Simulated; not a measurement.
# As7O: a trial structure relaxed, part 3 of 3

The task: take a trial cell of As7O to zero force and stress.

DFT PBE, scalar-relativistic, plane waves, PAW.

### Step 4. Final relaxation

The end of the coarse run is made exact in the group found at a tolerance of 0.06 Å and reduced to its primitive cell.

input.yaml

```yaml
crystal:
  lattice:
    - [0.0, 4.1345971555, 4.1345971555]
    - [4.1345971555, 0.0, 4.1345971555]
    - [4.1345971555, 4.1345971555, 0.0]
  atoms:
    - { symbol: As, position: [0.0, 0.0, 0.0] }
    - { symbol: As, position: [0.0, 0.5, 0.0] }
    - { symbol: As, position: [0.5, 0.0, 0.0] }
    - { symbol: As, position: [0.0, 0.5, 0.5] }
    - { symbol: As, position: [0.5, 0.0, 0.5] }
    - { symbol: As, position: [0.0, 0.0, 0.5] }
    - { symbol: As, position: [0.5, 0.5, 0.0] }
    - { symbol: O, position: [0.5, 0.5, 0.5] }
basis:
  ecutwfc: 420
kpoints:
  mp_grid: { grid: [8, 8, 8] }
hamiltonian:
  xc: pbe
scf:
  occupations: { method: gaussian, width: 0.1 }
output:
  forces: true
  stress: true
  eigenvalues: true
relax:
  adjacent_minimum: "off"
  f_tol: 0.01
  max_steps: 80
  cell: { stress_tol: 0.05 }
```

The run is started by

```
dft run input.yaml --threads 1 --pin off --max-ram 2048MiB --backend cpu --events-out ev --progress --plain --runs-dir out
```

The log of the run:

```text
Warning: RAYON_NUM_THREADS=1 ignored (pool sized by the plan → 1); use --threads N
Engine: dft, aarch64-unknown-linux-gnu
Pseudopotentials: kind: paw
Pseudopotential: As, paw, valence charge 15, recommended cutoff 420 eV (normal), As.paw
Pseudopotential: O, paw, valence charge 6, recommended cutoff 420 eV (normal), O.paw
Functional definition: PBE
  parameter kappa = 0.804
  parameter beta = 0.06672455060314922
  exchange = pbe_x(kappa = kappa, mu = beta*pi^2/3)
  correlation = pbe_c(beta = beta)
Crystal: 8 atoms, lattice volume = 141.361 Å³
Basis set: ecut = 420 eV, 2733 PW (Γ), exchange–correlation on 80×80×80 points (8 copies of the dense FFT grid, shifted against one another)
Bands: 67, of which v1, the nominal top of the filled ones, is band 56 counted from 1 (55 counted from 0)
Symmetry: 48 space group operations
Space group: Fm-3m (ITA 225), of the structure as read, at distance tolerance 5.2e-5 Å
k-points: 29 of 512
Non-local potential: As, projectors of the file, l = 0: 2, l = 1: 2, l = 2: 3, l = 3: 1
Non-local potential: O, projectors of the file, l = 0: 2, l = 1: 2, l = 2: 1
PAW form: soft (Blöchl's): semilocal exchange-correlation on the pseudo side does not see the compensation charge
PAW one-centre angular grid: As, 590 points (default); XC on 64 Gauss nodes
PAW one-centre angular grid: O, 110 points (default); XC on 64 Gauss nodes
Initial density: superposition of atomic densities (neutral atoms: chi_scale 0, normalization atom), corrected by the library's trained network
Initial wavefunctions: pseudopotential atomic-orbital guess
Functional: x = pbe(κ = 0.804, μ = 0.2195149727645171), c = pbe(β = 0.06672455060314922)
SCF iter   1: F=—  HF=-34553.182868 eV  |F-HF|=—  |Δ(HF+E_count)|=         —  Δρ=1.66e-2  dr2=6.12e-1  ethr=1.77e-3  ⟨swp⟩=6.6  Hψ=7023  notcnv=0
preconditioner: auto → Kerker (q_TF=auto, 2.621 Å⁻¹)  [metal: Δε(μ)=0.031 eV  Ē_g=8.805 eV  σ=0.100 eV  W_gap=0.17  n_scr=50 (ndim 8)  ℏωp=20.0 eV  f_vac=0.000  D(μ)=5.30/eV (n_scr^D=50)]
SCF iter   2: F=—  HF=-34553.149343 eV  |F-HF|=—  |Δ(HF+E_count)|=   3.35e-2  Δρ=7.53e-3  dr2=1.43e-1  ethr=5.52e-4  ⟨swp⟩=1.0  Hψ=2262  notcnv=0  defer=1
SCF iter   3: F=—  HF=-34553.140286 eV  |F-HF|=—  |Δ(HF+E_count)|=   9.06e-3  Δρ=9.81e-4  dr2=7.01e-4  ethr=1.29e-4  ⟨swp⟩=1.4  Hψ=1848  notcnv=0  defer=1
SCF iter   4: F=—  HF=-34553.140239 eV  |F-HF|=—  |Δ(HF+E_count)|=   4.71e-5  Δρ=3.91e-4  dr2=4.58e-4  ethr=6.32e-7  ⟨swp⟩=2.0  Hψ=2428  notcnv=0  defer=1
SCF iter   5: F=—  HF=-34553.140214 eV  |F-HF|=—  |Δ(HF+E_count)|=   2.53e-5  Δρ=5.10e-5  dr2=5.15e-6  ethr=4.13e-7  ⟨swp⟩=1.2  Hψ=1841  notcnv=0  defer=1
SCF iter   6: F=—  HF=-34553.140227 eV  |F-HF|=—  |Δ(HF+E_count)|=   1.26e-5  Δρ=7.65e-5  dr2=1.11e-5  ethr=4.64e-9  ⟨swp⟩=2.0  Hψ=3443  notcnv=0  defer=1
SCF iter   7: F=—  HF=-34553.140226 eV  |F-HF|=—  |Δ(HF+E_count)|=   7.04e-7  Δρ=1.36e-5  dr2=3.21e-7  ethr=4.64e-9  ⟨swp⟩=2.0  Hψ=2399  notcnv=0  defer=1
SCF iter   8: F=-34553.140226 eV  HF=-34553.140226 eV  |F-HF|=3.93e-9  |Δ(HF+E_count)|=   1.16e-8  Δρ=1.93e-6  dr2=7.26e-9  ethr=9.01e-11  ⟨swp⟩=7.7  Hψ=6853  notcnv=0
SCF 1 converged in 8 iterations: F = -34553.140226 eV  dr2 = 7.26e-9
relax step   1: F+E_penalty+E_count = -34553.14022595 eV  Δ(F+E_penalty+E_count) = +0.000e0 eV  max|allowed force component| = 2.763e-29 eV/Å  Δτ_max = 0.0000 Å  P = +0.173 GPa  Ω = 141.361 Å³  (8 SCF iters, dr2 threshold 1.00e-7 eV, accepted)
Crystal: 8 atoms, lattice volume = 142.022 Å³
Initial density: handed on by an earlier stage of this run
Initial wavefunctions: those handed on with the density
iter 1 solved again at ethr=5.61e-7 eV; its pass at ethr=3.10e-3 eV (dr2=6.23e-4 eV) is discarded
SCF iter   1: F=—  HF=-34553.139672 eV  |F-HF|=—  |Δ(HF+E_count)|=         —  Δρ=4.59e-4  dr2=6.36e-4  ethr=5.61e-7  ⟨swp⟩=2.0  Hψ=7946  notcnv=0
preconditioner: auto → Kerker (q_TF=auto, 2.619 Å⁻¹)  [metal: Δε(μ)=0.032 eV  Ē_g=8.749 eV  σ=0.100 eV  W_gap=0.18  n_scr=50 (ndim 8)  ℏωp=20.0 eV  f_vac=0.000  D(μ)=6.34/eV (n_scr^D=58)]
SCF iter   2: F=—  HF=-34553.139643 eV  |F-HF|=—  |Δ(HF+E_count)|=   2.94e-5  Δρ=2.27e-4  dr2=1.86e-4  ethr=5.61e-7  ⟨swp⟩=1.0  Hψ=1943  notcnv=0
SCF iter   3: F=—  HF=-34553.139630 eV  |F-HF|=—  |Δ(HF+E_count)|=   1.28e-5  Δρ=3.55e-5  dr2=4.08e-6  ethr=1.68e-7  ⟨swp⟩=1.0  Hψ=1943  notcnv=0
SCF iter   4: F=—  HF=-34553.139644 eV  |F-HF|=—  |Δ(HF+E_count)|=   1.38e-5  Δρ=2.45e-5  dr2=1.07e-6  ethr=3.68e-9  ⟨swp⟩=2.0  Hψ=3543  notcnv=0
iter 5 did not close the SCF: its close was put off for the readings that it lacked (scf_convergence_deferred on its scf_iter line)
SCF iter   5: F=-34553.139644 eV  HF=-34553.139644 eV  |F-HF|=7.15e-9  |Δ(HF+E_count)|=   2.07e-7  Δρ=5.66e-6  dr2=3.86e-8  ethr=9.66e-10  ⟨swp⟩=2.0  Hψ=3555  notcnv=0
SCF iter   6: F=-34553.139644 eV  HF=-34553.139644 eV  |F-HF|=1.78e-9  |Δ(HF+E_count)|=   1.24e-8  Δρ=1.27e-6  dr2=3.00e-9  ethr=3.48e-11  ⟨swp⟩=2.0  Hψ=5710  notcnv=0
SCF 2 converged in 6 iterations: F = -34553.139644 eV  dr2 = 3.00e-9
relax step   2: F+E_penalty+E_count = -34553.13964383 eV  Δ(F+E_penalty+E_count) = +5.821e-4 eV  max|allowed force component| = 1.053e-28 eV/Å  Δτ_max = 0.0000 Å  P = -0.221 GPa  Ω = 142.022 Å³  energy of the carried Pulay correction = -4.791e-4 eV  (6 SCF iters, dr2 threshold 7.44e-8 eV, rejected (line search))
Crystal: 8 atoms, lattice volume = 141.650 Å³
iter 1 solved again at ethr=1.85e-7 eV; its pass at ethr=3.10e-3 eV (dr2=2.06e-4 eV) is discarded
SCF iter   1: F=—  HF=-34553.140167 eV  |F-HF|=—  |Δ(HF+E_count)|=         —  Δρ=2.60e-4  dr2=2.02e-4  ethr=1.85e-7  ⟨swp⟩=2.2  Hψ=7869  notcnv=0
preconditioner: auto → Kerker (q_TF=auto, 2.620 Å⁻¹)  [metal: Δε(μ)=0.037 eV  Ē_g=8.763 eV  σ=0.100 eV  W_gap=0.21  n_scr=50 (ndim 8)  ℏωp=20.0 eV  f_vac=0.000  D(μ)=6.35/eV (n_scr^D=58)]
SCF iter   2: F=—  HF=-34553.140159 eV  |F-HF|=—  |Δ(HF+E_count)|=   8.12e-6  Δρ=1.28e-4  dr2=5.91e-5  ethr=1.82e-7  ⟨swp⟩=1.0  Hψ=1943  notcnv=0
SCF iter   3: F=—  HF=-34553.140172 eV  |F-HF|=—  |Δ(HF+E_count)|=   1.34e-5  Δρ=1.95e-5  dr2=1.30e-6  ethr=5.33e-8  ⟨swp⟩=1.0  Hψ=1943  notcnv=0
SCF iter   4: F=—  HF=-34553.140171 eV  |F-HF|=—  |Δ(HF+E_count)|=   9.68e-7  Δρ=1.38e-5  dr2=3.47e-7  ethr=1.18e-9  ⟨swp⟩=2.0  Hψ=3538  notcnv=0
SCF iter   5: F=—  HF=-34553.140171 eV  |F-HF|=—  |Δ(HF+E_count)|=   6.54e-8  Δρ=3.25e-6  dr2=1.29e-8  ethr=3.13e-10  ⟨swp⟩=2.0  Hψ=3555  notcnv=0
SCF iter   6: F=—  HF=-34553.140171 eV  |F-HF|=—  |Δ(HF+E_count)|=   3.69e-9  Δρ=6.29e-7  dr2=7.00e-10  ethr=1.16e-11  ⟨swp⟩=2.0  Hψ=2536  notcnv=0
SCF iter   7: F=-34553.140171 eV  HF=-34553.140171 eV  |F-HF|=1.46e-11  |Δ(HF+E_count)|=  1.09e-10  Δρ=1.08e-7  dr2=2.64e-11  ethr=1.00e-12  ⟨swp⟩=4.0  Hψ=6898  notcnv=0
SCF 3 converged in 7 iterations: F = -34553.140171 eV  dr2 = 2.64e-11
relax step   3: F+E_penalty+E_count = -34553.14017088 eV  Δ(F+E_penalty+E_count) = +5.508e-5 eV  max|allowed force component| = 2.224e-29 eV/Å  Δτ_max = 0.0000 Å  P = -0.001 GPa  Ω = 141.650 Å³  energy of the carried Pulay correction = -2.098e-4 eV  (7 SCF iters, accepted)
Initial wavefunctions: pseudopotential atomic-orbital guess (no wavefunctions were taken with the density)
iter 1 solved again at ethr=2.14e-8 eV; its pass at ethr=3.10e-3 eV (dr2=2.37e-5 eV) is discarded
SCF iter   1: F=—  HF=-34553.140358 eV  |F-HF|=—  |Δ(HF+E_count)|=         —  Δρ=7.29e-6  dr2=2.39e-8  ethr=2.14e-8  ⟨swp⟩=3.0  Hψ=11541  notcnv=0
preconditioner: auto → Kerker (q_TF=auto, 2.620 Å⁻¹)  [metal: Δε(μ)=0.036 eV  Ē_g=8.764 eV  σ=0.100 eV  W_gap=0.20  n_scr=50 (ndim 8)  ℏωp=20.0 eV  f_vac=0.000  D(μ)=6.34/eV (n_scr^D=58)]
SCF iter   2: F=—  HF=-34553.140375 eV  |F-HF|=—  |Δ(HF+E_count)|=   1.64e-5  Δρ=3.53e-6  dr2=3.89e-9  ethr=2.15e-11  ⟨swp⟩=2.7  Hψ=3618  notcnv=0
SCF iter   3: F=—  HF=-34553.140375 eV  |F-HF|=—  |Δ(HF+E_count)|=   4.38e-9  Δρ=5.99e-7  dr2=9.57e-11  ethr=3.50e-12  ⟨swp⟩=2.0  Hψ=2527  notcnv=0
iter 4 did not close the SCF: its close was put off for the readings that it lacked (scf_convergence_deferred on its scf_iter line)
SCF iter   4: F=-34553.140375 eV  HF=-34553.140375 eV  |F-HF|=1.46e-11  |Δ(HF+E_count)|=  1.67e-10  Δρ=1.68e-7  dr2=2.36e-11  ethr=1.00e-12  ⟨swp⟩=1.0  Hψ=1943  notcnv=0
iter 5 did not close the SCF: its close was put off for the readings that it lacked (scf_convergence_deferred on its scf_iter line)
SCF iter   5: F=-34553.140375 eV  HF=-34553.140375 eV  |F-HF|=7.28e-12  |Δ(HF+E_count)|=    0.00e0  Δρ=2.76e-8  dr2=9.33e-13  ethr=1.00e-12  ⟨swp⟩=1.0  Hψ=1943  notcnv=0
iter 6 did not close the SCF: its close was put off for the readings that it lacked (scf_convergence_deferred on its scf_iter line)
SCF iter   6: F=-34553.140375 eV  HF=-34553.140375 eV  |F-HF|=0.00e0  |Δ(HF+E_count)|=    0.00e0  Δρ=5.24e-9  dr2=9.37e-14  ethr=1.00e-12  ⟨swp⟩=1.0  Hψ=1943  notcnv=0
iter 7 did not close the SCF: its close was put off for the readings that it lacked (scf_convergence_deferred on its scf_iter line)
SCF iter   7: F=-34553.140375 eV  HF=-34553.140375 eV  |F-HF|=7.28e-12  |Δ(HF+E_count)|=    0.00e0  Δρ=1.86e-9  dr2=7.22e-15  ethr=1.00e-12  ⟨swp⟩=1.0  Hψ=1943  notcnv=0
SCF iter   8: F=-34553.140375 eV  HF=-34553.140375 eV  |F-HF|=0.00e0  |Δ(HF+E_count)|=  7.28e-12  Δρ=1.08e-9  dr2=2.19e-15  ethr=1.00e-12  ⟨swp⟩=1.0  Hψ=4002  notcnv=0
SCF 4 converged in 8 iterations: F = -34553.140375 eV  dr2 = 2.19e-15
relax step   4: F+E_penalty+E_count = -34553.14037478 eV  Δ(F+E_penalty+E_count) = -2.039e-4 eV  max|allowed force component| = 9.232e-30 eV/Å  Δτ_max = 0.0000 Å  P = +0.001 GPa  Ω = 141.650 Å³  stress off target by 1.48e-3 GPa  SCF on the basis re-selected at this cell (its energy is not comparable with the rows above)  (8 SCF iters)
basis re-selected at this cell: Δ(F+E_penalty+E_count) = -2.039e-4 eV, ΔP = +0.002 GPa vs the last step (what re-selecting the basis moved, of the pressure what is left beyond the Pulay correction that the steps carried, after the strain that the cell walked since its last selection, with what the two solves' SCF thresholds leave and, on support functions, any second-order correction that the steps lacked; it is no measure of the basis error at this ecutwfc). This SCF's stress stands 1.48e-3 GPa from its target on what of the cell is left free (relax.cell.stress_tol is 5.00e-2 GPa) and its largest allowed force component is 9.23e-30 eV/Å (relax.f_tol is 1.00e-2 eV/Å): within both
SCF converged after 8 iterations
Free energy (F): -34553.140375 eV
Harris-Foulkes:  -34553.140375 eV  (|F-HF|=0.00e0)
Internal energy: -34553.108664 eV  (E = F + TS)
E sigma→0 (E₀):  -34553.124520 eV
Entropy (-TS):   -0.031710 eV (-3.964 meV/atom)
Fermi energy:    11.933645 eV
--- Per-component energies (eV) ---
  E_band       = -1475.324697
  E_kinetic    = 882.248452
  E_local      = -10604.385598  (includes V_loc(G=0)·N_el)
  E_nonlocal   = -4648.756315
  E_hartree    = 5969.191680
  E_xc         = -626.655205
  E_vxc        = -646.158583  (∫ρ·V_xc dr)
  E_paw        = -12994.578377  (= ΣΔE_a)
  E_vpaw       = 1603.341652  (= ΣTr[D̂ρ^β])
  E_aug_tail   = 0.002333  (compensation charges beyond the density's cutoff)
  E_ewald      = -12530.175635
  E_smearing   = -0.031710  (= −TS)
  E_closure    = 0.000000  (closes the sum)
  Σ components = -34553.140375   (vs F -34553.140375, Δ=0.00e0)
--- Forces (eV/Å), atoms counted from 1 ---
  atom   1  As     0.00000000     0.00000000    -0.00000000
  atom   2  As     0.00000000    -0.00000000     0.00000000
  atom   3  As     0.00000000     0.00000000     0.00000000
  atom   4  As     0.00000000     0.00000000    -0.00000000
  atom   5  As    -0.00000000    -0.00000000     0.00000000
  atom   6  As     0.00000000     0.00000000     0.00000000
  atom   7  As    -0.00000000    -0.00000000     0.00000000
  atom   8  O      0.00000000    -0.00000000     0.00000000
  max |Σ_I F_I| component: 1.03e-29 eV/Å
--- Stress (GPa, compression-positive) ---
        0.001483       0.000000       0.000000
        0.000000       0.001483       0.000000
        0.000000       0.000000       0.001483
  P = ⅓ Tr σ = 0.0015 GPa (0.015 kbar)
--- Band table (eV; the first three rows and the last of 29) ---
  k-point 0: bands = ["-24.4776", "-24.4776", "-24.4776", "-24.4728", "-24.4728", "-24.3993", "-24.3993", "-24.3993", "-24.3956", "-24.3933", "-24.3933", "-24.3933", "-24.3913", "-24.3913", "-24.3811", "-24.3811", "-24.3811", "-24.3805", "-24.3710", "-24.3710", "-24.3702", "-24.3702", "-24.3702", "-24.3572", "-24.3458", "-24.3458", "-24.3458", "-24.3450", "-24.3450", "-24.3450", "-24.3420", "-24.3420", "-24.3291", "-24.3291", "-24.3291", "-4.6273", "-2.7466", "1.2805", "1.2805", "1.2805", "2.2304", "3.3805", "3.3805", "4.8265", "5.1955", "5.1955", "5.1955", "6.7971", "6.7971", "6.7971", "11.3710", "11.3710", "11.3710", "12.9337", "12.9337", "12.9337", "14.4428", "14.4428", "14.4428", "16.2677", "16.5206", "16.5206", "16.8163", "16.8163", "16.8163", "17.9749", "17.9749"]
  k-point 1: bands = ["-24.4771", "-24.4771", "-24.4770", "-24.4724", "-24.4724", "-24.3986", "-24.3981", "-24.3981", "-24.3950", "-24.3931", "-24.3931", "-24.3916", "-24.3908", "-24.3908", "-24.3816", "-24.3801", "-24.3801", "-24.3795", "-24.3715", "-24.3715", "-24.3709", "-24.3698", "-24.3698", "-24.3581", "-24.3473", "-24.3473", "-24.3466", "-24.3457", "-24.3450", "-24.3450", "-24.3425", "-24.3425", "-24.3305", "-24.3305", "-24.3298", "-4.5978", "-2.6983", "0.8933", "1.3006", "1.3006", "2.0652", "3.1367", "3.1367", "5.0757", "5.4267", "5.4267", "5.7890", "6.9316", "7.0985", "7.0985", "11.0775", "11.3408", "11.3408", "12.5021", "12.5021", "13.0255", "13.8253", "14.3420", "14.3420", "15.9986", "15.9986", "16.5516", "16.6117", "16.6306", "16.6306", "17.1737", "17.8457"]
  k-point 2: bands = ["-24.4760", "-24.4760", "-24.4756", "-24.4713", "-24.4713", "-24.3968", "-24.3955", "-24.3955", "-24.3932", "-24.3928", "-24.3928", "-24.3887", "-24.3887", "-24.3871", "-24.3832", "-24.3780", "-24.3780", "-24.3767", "-24.3728", "-24.3728", "-24.3726", "-24.3685", "-24.3685", "-24.3609", "-24.3516", "-24.3516", "-24.3510", "-24.3457", "-24.3453", "-24.3453", "-24.3437", "-24.3437", "-24.3342", "-24.3342", "-24.3317", "-4.5258", "-2.5434", "0.0807", "1.3735", "1.3735", "1.8198", "2.6551", "2.6551", "5.5889", "5.9680", "5.9680", "7.0299", "7.4356", "7.8112", "7.8112", "10.4653", "11.0074", "11.0074", "11.9098", "11.9098", "12.6485", "13.2959", "14.2368", "14.2368", "14.6627", "14.6627", "15.3656", "15.9181", "16.4271", "16.4271", "17.3314", "17.5965"]
  k-point 28: bands = ["-24.4735", "-24.4735", "-24.4703", "-24.4700", "-24.4693", "-24.3926", "-24.3914", "-24.3914", "-24.3876", "-24.3857", "-24.3850", "-24.3850", "-24.3844", "-24.3800", "-24.3798", "-24.3768", "-24.3768", "-24.3743", "-24.3743", "-24.3674", "-24.3674", "-24.3666", "-24.3664", "-24.3622", "-24.3622", "-24.3620", "-24.3575", "-24.3547", "-24.3547", "-24.3512", "-24.3489", "-24.3445", "-24.3445", "-24.3439", "-24.3353", "-4.3812", "-1.1534", "-0.9433", "-0.9433", "0.5849", "2.4830", "2.4830", "2.5308", "7.3817", "8.0274", "8.0274", "8.6654", "8.6708", "9.1453", "9.1554", "9.1554", "10.5335", "10.8684", "10.8952", "10.8952", "12.3077", "12.3727", "12.3727", "12.7711", "12.7711", "12.8024", "13.1470", "13.4800", "14.8082", "15.4173", "15.4173", "15.7983"]
--- Relaxed structure (3 steps of the walk, 2 accepted, 1 SCFs on fresh bases) ---
  F+E_penalty+E_count = -34553.14037478 eV   max|allowed force component| = 9.232e-30 eV/Å   (the final SCF, on the basis selected at the relaxed cell)
  cell:  # Å, volume = 141.6500 Å³
    - [-2.038148813158236e-34, 4.137412876698774, 4.137412876698774]
    - [4.137412876698774, 3.5667604230269123e-34, 4.137412876698774]
    - [4.137412876698774, 4.137412876698774, 3.057223219737354e-34]
  atoms:
    - { symbol: As, position: [8.971538545950011e-47, -1.053402462274063e-46, -8.596431561936732e-47] }
    - { symbol: As, position: [0.0, 0.5, 0.0] }
    - { symbol: As, position: [0.5, 0.0, 0.0] }
    - { symbol: As, position: [0.0, 0.5, 0.5] }
    - { symbol: As, position: [0.5, 0.0, 0.5] }
    - { symbol: As, position: [1.847303683996488e-35, 1.847303683996488e-35, 0.5] }
    - { symbol: As, position: [0.5, 0.5, 0.0] }
    - { symbol: O, position: [0.5, 0.5, 0.5] }
```

Wall time 62 s (1 thread of Arm Neoverse V2, shared host); peak memory 0.52 GiB.

Step by step:

```csv
step,energy from step 1 (eV/cell),largest force component (eV/Å),pressure (GPa),volume (Å³)
1,0.0000,0.0000,0.17,141.36
2,0.0006,0.0000,-0.22,142.02
3,0.0001,0.0000,0.00,141.65
4,-0.0001,0.0000,0.00,141.65
```

Step 1 is the start. Step 4 repeats the geometry before it on a plane-wave basis chosen anew for that cell, so its energy need not be comparable with the rows above. Step 2 was tried and not accepted.

Lengths and angles in the start's conventional setting:

|  | before | after | change |
| --- | --- | --- | --- |
| a (Å) | 8.269 | 8.275 | +0.1 % |
| b (Å) | 8.269 | 8.275 | +0.1 % |
| c (Å) | 8.269 | 8.275 | +0.1 % |
| volume (Å³/atom) | 17.67 | 17.71 | +0.2 % |
| shortest distance (Å) | 2.924 | 2.926 | +0.1 % |
| space group (0.01 Å) | Fm-3m | Fm-3m | same |

The run keeps the 48 symmetry operations of the start, so it could not have lowered the symmetry.

### Step 5. Results

What follows sums up all 3 parts. Changes of volume or cell count from the first structure of part 1.

```
                                                              quantity                                                                      value
                                symmetry at the end (tolerance 0.05 Å)                                                space group Fm-3m (No. 225)
                                                     conventional cell  a = 8.275 Å, b = 8.275 Å, c = 8.275 Å, α = 90.00°, β = 90.00°, γ = 90.00°
                                                                volume                                                              17.71 Å³/atom
energy over the elements (uncorrected; H, N, O, F and Cl as molecules)                                                              +0.60 eV/atom
                                                       gap on the mesh                                                               none (metal)
```

What this shows: The space group Fm-3m (No. 225) is kept, and the volume per atom shrinks by 16.0 % from the first guess. With a positive formation energy it can't be a ground state. No finished test with a distortion of lower symmetry is shown, so the end may be a saddle point. The final runs have no spin polarisation, so no magnetic state was tried and one may lie lower.
